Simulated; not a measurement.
# Cis-PtH2(AsH3)2 (As₂PtH₈): one molecule under many settings

Aim: run cis-PtH2(AsH3)2 (As₂PtH₈) under a spread of inputs, and see what each costs and gives.

The runs use an electronic-structure code, Gaussian basis; the settings change from run to run.

## (1) The relaxed structure

An earlier PBE0-D4/def2-SVP relaxation fixed the geometry. Pt takes a core potential in def2 sets; no spin-orbit term is included.

11 atoms, charge 0, spin multiplicity 1.

Atoms are counted from 1 here; the program's logs count them from 0.

Bond lengths: Pt1–H2 1.586 Å, Pt1–H3 1.586 Å, Pt1–As4 2.437 Å, Pt1–As8 2.437 Å, As4–H5 1.520 Å, As4–H6 1.513 Å, As4–H7 1.513 Å, As8–H9 1.513 Å, As8–H10 1.513 Å, As8–H11 1.520 Å. Angles: H2–Pt1–H3 79.8°, H2–Pt1–As4 168.7°, H2–Pt1–As8 88.9°, H3–Pt1–As4 88.9°, H3–Pt1–As8 168.7°, As4–Pt1–As8 102.4°, Pt1–As4–H5 125.1°, Pt1–As4–H6 117.8°, Pt1–As4–H7 118.3°, H5–As4–H6 96.5°, H5–As4–H7 96.5°, H6–As4–H7 96.9°, Pt1–As8–H9 118.2°, Pt1–As8–H10 117.9°, Pt1–As8–H11 125.1°, H9–As8–H10 96.9°, H9–As8–H11 96.5°, H10–As8–H11 96.5°.

## (2) r2SCAN/def2-SVPD

This run has atoms shaken by 0.15 Å, a grid of angular degree 23, the search for lower states set to off.

Contents of in.yaml:

```yaml
crystal:
  periodic: [false, false, false]
  atoms:
    - {symbol: Pt, position_ang: [0.497027, 0.633253, -0.045394]}
    - {symbol: H, position_ang: [2.441046, 0.813783, 0.145264]}
    - {symbol: H, position_ang: [1.315928, 2.319356, 0.170539]}
    - {symbol: As, position_ang: [-1.543952, 1.124324, -0.012634]}
    - {symbol: H, position_ang: [-2.600438, -0.036032, 0.102059]}
    - {symbol: H, position_ang: [-2.022087, 1.888083, -1.203380]}
    - {symbol: H, position_ang: [-2.398808, 1.888048, 1.606565]}
    - {symbol: As, position_ang: [1.187666, -1.622836, -0.001972]}
    - {symbol: H, position_ang: [1.932096, -2.179615, 0.972240]}
    - {symbol: H, position_ang: [1.845380, -2.203375, -1.296268]}
    - {symbol: H, position_ang: [-0.122997, -2.885717, 0.234501]}
basis:
  gaussian: {orbitals: def2-SVPD, final_grid: {core_spheres: 8, valence_spheres: 7, degree: 23}}
hamiltonian: {xc: {name: r2SCAN}}
scf: {lower_state_search: off}
```

The run is started by

```
> dft run in.yaml --threads 4 --pin off --events-out ev --progress --plain --max-ram 3916MiB
```

The log of the run:

```text
Functional definition: r2SCAN
  name "r2SCAN"
  cite "Furness, Kaplan, Ning, Perdew & Sun, J. Phys. Chem. Lett. 11, 8208 (2020) doi:10.1021/acs.jpclett.0c02405"
  cite "Furness, Kaplan, Ning, Perdew & Sun, J. Phys. Chem. Lett. 11, 9248 (2020) doi:10.1021/acs.jpclett.0c03077"
  parent r2scan
  parameter k0 = 0.174
  parameter k1 = 0.065
  parameter a1 = 4.9479
  exchange = r2scan_x(k0 = k0, k1 = k1, a1 = a1)
  correlation = r2scan_c
these checks for a lower state are left out or cut short: stability, starts, cluster_reference, orbital_swaps, neighbouring_geometries, increment
1650 factors; their error is unknown
mean field evaluation 1: about -125040.9621 eV, gradient 3.2e1 eV
mean field evaluation 2: about -124982.7381 eV, gradient 1.7e2 eV
mean field evaluation 4: about -125043.1083 eV, gradient 7.5e0 eV
mean field evaluation 8: about -125043.2394 eV, gradient 3.9e-1 eV
mean field evaluation 16: about -125043.1836 eV, gradient 3.8e-4 eV
mean field -125043.18355908 eV, -4595.2522384824 hartree, gradient 9.9e-6 eV, S^2 0.000000; 0 other end points of the search recorded, 0 dependent functions left out
reference -125043.18357207 eV, -4595.2522389596 hartree; 46, 46 occupied and 129, 129 virtual orbitals, 1650 factors
Total energy: -125043.18357207 eV, -4595.2522389596 hartree
Checks for a lower state left out: stability, starts, cluster_reference, orbital_swaps, neighbouring_geometries, increment
```

Run time: 2 s. Hardware: 4 threads of Arm Neoverse V1, shared host.

## (3) HSE06/def2-mTZVPP

Options: atoms shaken by 0.15 Å, D3(BJ) dispersion, relativity set to none.

Contents of in.yaml:

```yaml
crystal:
  periodic: [false, false, false]
  atoms:
    - {symbol: Pt, position_ang: [0.783046, 1.085913, 0.074671]}
    - {symbol: H, position_ang: [2.478098, 1.012779, -0.093297]}
    - {symbol: H, position_ang: [1.003626, 2.369601, 0.039938]}
    - {symbol: As, position_ang: [-1.613105, 1.115088, 0.103983]}
    - {symbol: H, position_ang: [-2.469194, 0.256790, 0.150575]}
    - {symbol: H, position_ang: [-2.274408, 2.007134, -1.208121]}
    - {symbol: H, position_ang: [-1.969758, 1.615004, 1.050542]}
    - {symbol: As, position_ang: [1.180579, -1.746032, 0.021966]}
    - {symbol: H, position_ang: [1.860331, -2.230498, 0.987728]}
    - {symbol: H, position_ang: [1.679261, -2.309546, -1.492839]}
    - {symbol: H, position_ang: [-0.422124, -2.639098, -0.210889]}
basis:
  gaussian: {orbitals: def2-mTZVPP}
hamiltonian: {xc: {name: HSE06}, dispersion: d3bj, pseudopotentials: {relativity: none}}
output: {forces: true}
```

Same command.

The log of the run (excerpt; [...] marks lines left out):

```text
Functional definition: HSE06
  name "HSE06"
  cite "Heyd, Scuseria & Ernzerhof, J. Chem. Phys. 118, 8207 (2003) doi:10.1063/1.1564060"
  cite "Krukau, Vydrov, Izmaylov & Scuseria, J. Chem. Phys. 125, 224106 (2006) doi:10.1063/1.2404663"
  cite "Heyd & Scuseria, J. Chem. Phys. 120, 7274 (2004) doi:10.1063/1.1668634"
  cite "Ernzerhof & Perdew, J. Chem. Phys. 109, 3313 (1998) doi:10.1063/1.476928"
  cite "Perdew, Burke & Ernzerhof, Phys. Rev. Lett. 77, 3865 (1996) doi:10.1103/PhysRevLett.77.3865"
  parent pbe
[...]
  # The whole range is PBE's own exchange, as in plane waves. The composition of these papers is wPBEh.
[...]
1555 factors; integrals over basis functions are off by at most 1.1e-3 eV
118 factors; integrals over basis functions are off by at most 7.7e-7 eV
[...]
Atom 1 at     2.478098     1.012779    -0.093297 Å, force    -1.465170     0.513574     0.345015 eV/Å
Atom 2 at     1.003626     2.369601     0.039938 Å, force     1.269510     8.938898    -0.154463 eV/Å
Atom 3 at    -1.613105     1.115088     0.103983 Å, force    12.818168     1.392775   -17.252116 eV/Å
Atom 4 at    -2.469194     0.256790     0.150575 Å, force    -7.809245    -8.800972    -0.139473 eV/Å
Atom 5 at    -2.274408     2.007134    -1.208121 Å, force     0.758329    -1.165710     2.194714 eV/Å
Atom 6 at    -1.969758     1.615004     1.050542 Å, force    -6.080576     9.204680    15.453961 eV/Å
Atom 7 at     1.180579    -1.746032     0.021966 Å, force    -7.011966     3.235081    -8.697334 eV/Å
Atom 8 at     1.860331    -2.230498     0.987728 Å, force     4.022787    -3.899143     5.373762 eV/Å
Atom 9 at     1.679261    -2.309546    -1.492839 Å, force    -0.192140     0.510312     2.504181 eV/Å
Atom 10 at    -0.422124    -2.639098    -0.210889 Å, force     2.827306     0.989270     0.873057 eV/Å
Dipole moment:    -0.713740    -0.708936     0.101475 e Å
```

It took 4.6 s on 4 threads of Arm Neoverse V1, shared host.

Largest force 21.538 eV/Å, dipole 4.86 D.

## (4) B3LYP/def2-mTZVPP

This run has D3(BJ) dispersion.

Contents of in.yaml:

```yaml
crystal:
  periodic: [false, false, false]
  atoms:
    - {symbol: Pt, position_ang: [0.810444, 0.780126, 0.048985]}
    - {symbol: H, position_ang: [2.392538, 0.891128, 0.080238]}
    - {symbol: H, position_ang: [0.980920, 2.356318, 0.102669]}
    - {symbol: As, position_ang: [-1.606235, 1.090141, 0.008238]}
    - {symbol: H, position_ang: [-2.630194, -0.032256, -0.030716]}
    - {symbol: H, position_ang: [-2.195368, 1.897854, -1.127272]}
    - {symbol: H, position_ang: [-2.247602, 1.867542, 1.136442]}
    - {symbol: As, position_ang: [1.029447, -1.645459, -0.032804]}
    - {symbol: H, position_ang: [1.811974, -2.330192, 1.065930]}
    - {symbol: H, position_ang: [1.784749, -2.248210, -1.196930]}
    - {symbol: H, position_ang: [-0.130670, -2.627000, -0.054769]}
basis:
  gaussian: {orbitals: def2-mTZVPP}
hamiltonian: {xc: {name: B3LYP}, dispersion: d3bj}
scf: {omitted_lower_state_checks: [starts]}
```

The command is unchanged.

The log of the run (excerpt; [...] marks lines left out):

```text
Functional definition: B3LYP
  name "B3LYP"
  cite "Stephens, Devlin, Chabalowski & Frisch, J. Phys. Chem. 98, 11623 (1994) doi:10.1021/j100096a001"
  cite "Becke, Phys. Rev. A 38, 3098 (1988) doi:10.1103/PhysRevA.38.3098"
  cite "Lee, Yang & Parr, Phys. Rev. B 37, 785 (1988) doi:10.1103/PhysRevB.37.785"
  cite "Vosko, Wilk & Nusair, Can. J. Phys. 58, 1200 (1980) doi:10.1139/p80-159"
[...]
1562 factors; integrals over basis functions are off by at most 1.2e-3 eV
[...]
mean field -125064.71443304 eV, -4596.0434835061 hartree, gradient 2.5e-5 eV, S^2 0.000000; 0 other end points of the search recorded, 0 dependent functions left out
reference -125064.71473071 eV, -4596.0434944451 hartree; 46, 46 occupied and 102, 102 virtual orbitals, 1562 factors
Total energy: -125065.28955564 eV, -4596.0646188717 hartree
Checks for a lower state left out: starts
```

It took 3.2 s on 4 threads of Arm Neoverse V1, shared host.

## (5) B97/def2-mTZVPP

Set apart from the defaults: atoms shaken by 0.15 Å.

Contents of in.yaml:

```yaml
crystal:
  periodic: [false, false, false]
  atoms:
    - {symbol: Pt, position_ang: [0.609186, 1.064619, -0.130855]}
    - {symbol: H, position_ang: [2.379378, 0.695674, 0.168431]}
    - {symbol: H, position_ang: [0.858283, 2.500972, 0.138914]}
    - {symbol: As, position_ang: [-1.730160, 1.105954, -0.000632]}
    - {symbol: H, position_ang: [-2.781341, 0.034840, -0.062525]}
    - {symbol: H, position_ang: [-2.169906, 1.939944, -1.232195]}
    - {symbol: H, position_ang: [-2.177553, 1.974897, 1.357063]}
    - {symbol: As, position_ang: [1.096259, -1.691587, -0.028477]}
    - {symbol: H, position_ang: [2.022535, -2.353158, 1.138742]}
    - {symbol: H, position_ang: [1.706416, -2.501427, -1.114290]}
    - {symbol: H, position_ang: [-0.235504, -2.468949, -0.251405]}
basis:
  gaussian: {orbitals: def2-mTZVPP}
hamiltonian: {xc: {name: B97}}
scf: {omitted_lower_state_checks: [starts]}
output: {forces: true}
```

The command is unchanged.

The log of the run (excerpt; [...] marks lines left out):

```text
Functional definition: B97
  name "B97"
  cite "Becke, J. Chem. Phys. 107, 8554 (1997) doi:10.1063/1.475007"
[...]
      + integral(e_c_pw_opposite_spin*poly(b97_u_opposite, cos0, cos1, cos2))
[...]
1561 factors; integrals over basis functions are off by at most 1.1e-3 eV
[...]
mean field -125053.73889880 eV, -4595.6401400624 hartree, gradient 1.1e-5 eV, S^2 0.000000; 0 other end points of the search recorded, 0 dependent functions left out
[...]
reference -125053.73892837 eV, -4595.6401411488 hartree; 46, 46 occupied and 102, 102 virtual orbitals, 1561 factors
Total energy: -125053.73892837 eV, -4595.6401411488 hartree
Atom 0 at     0.609186     1.064619    -0.130855 Å, force     3.285332    -4.464284     1.136857 eV/Å
Atom 1 at     2.379378     0.695674     0.168431 Å, force    -1.814044     1.271364    -0.559444 eV/Å
Atom 2 at     0.858283     2.500972     0.138914 Å, force     0.091250     1.634930     0.047781 eV/Å
Atom 3 at    -1.730160     1.105954    -0.000632 Å, force    -0.531067     2.347357     0.644190 eV/Å
Atom 4 at    -2.781341     0.034840    -0.062525 Å, force    -0.065805    -0.140479     0.145265 eV/Å
Atom 5 at    -2.169906     1.939944    -1.232195 Å, force    -0.483221    -0.156007     0.830399 eV/Å
Atom 6 at    -2.177553     1.974897     1.357063 Å, force     0.060565    -1.087550    -1.939925 eV/Å
Atom 7 at     1.096259    -1.691587    -0.028477 Å, force    -0.171256     0.463244     0.322504 eV/Å
Atom 8 at     2.022535    -2.353158     1.138742 Å, force    -1.504462     0.423641    -1.031131 eV/Å
Atom 9 at     1.706416    -2.501427    -1.114290 Å, force     0.517027    -0.054257    -0.493945 eV/Å
Atom 10 at    -0.235504    -2.468949    -0.251405 Å, force     0.615679    -0.237961     0.897450 eV/Å
Dipole moment:    -0.724762    -0.713874     0.032205 e Å
Checks for a lower state left out: starts
```

It took 8.5 s on 4 threads of Arm Neoverse V1, shared host.

Largest force 5.658 eV/Å, dipole 4.89 D.

## (6) The runs in one table

```
            level  charge  multiplicity  geometry  functions  energy (eV)   time
 r2SCAN/def2-SVPD       0             1    shaken        175  -125043.184    2 s
HSE06/def2-mTZVPP       0             1    shaken        148  -125038.148  4.6 s
B3LYP/def2-mTZVPP       0             1   relaxed        148  -125065.290  3.2 s
  B97/def2-mTZVPP       0             1    shaken        148  -125053.739  8.5 s
```

## (7) Results

```
quantity                   value
    runs                       4
quickest   r2SCAN/def2-SVPD, 2 s
 slowest  B97/def2-mTZVPP, 8.5 s
```

**Reading.** The runs differ in state or geometry as well as level, so their energies can't be set against each other. Run time spans a factor of 4, from r2SCAN/def2-SVPD to B97/def2-mTZVPP. The jobs differ in tasks and options as well as level.
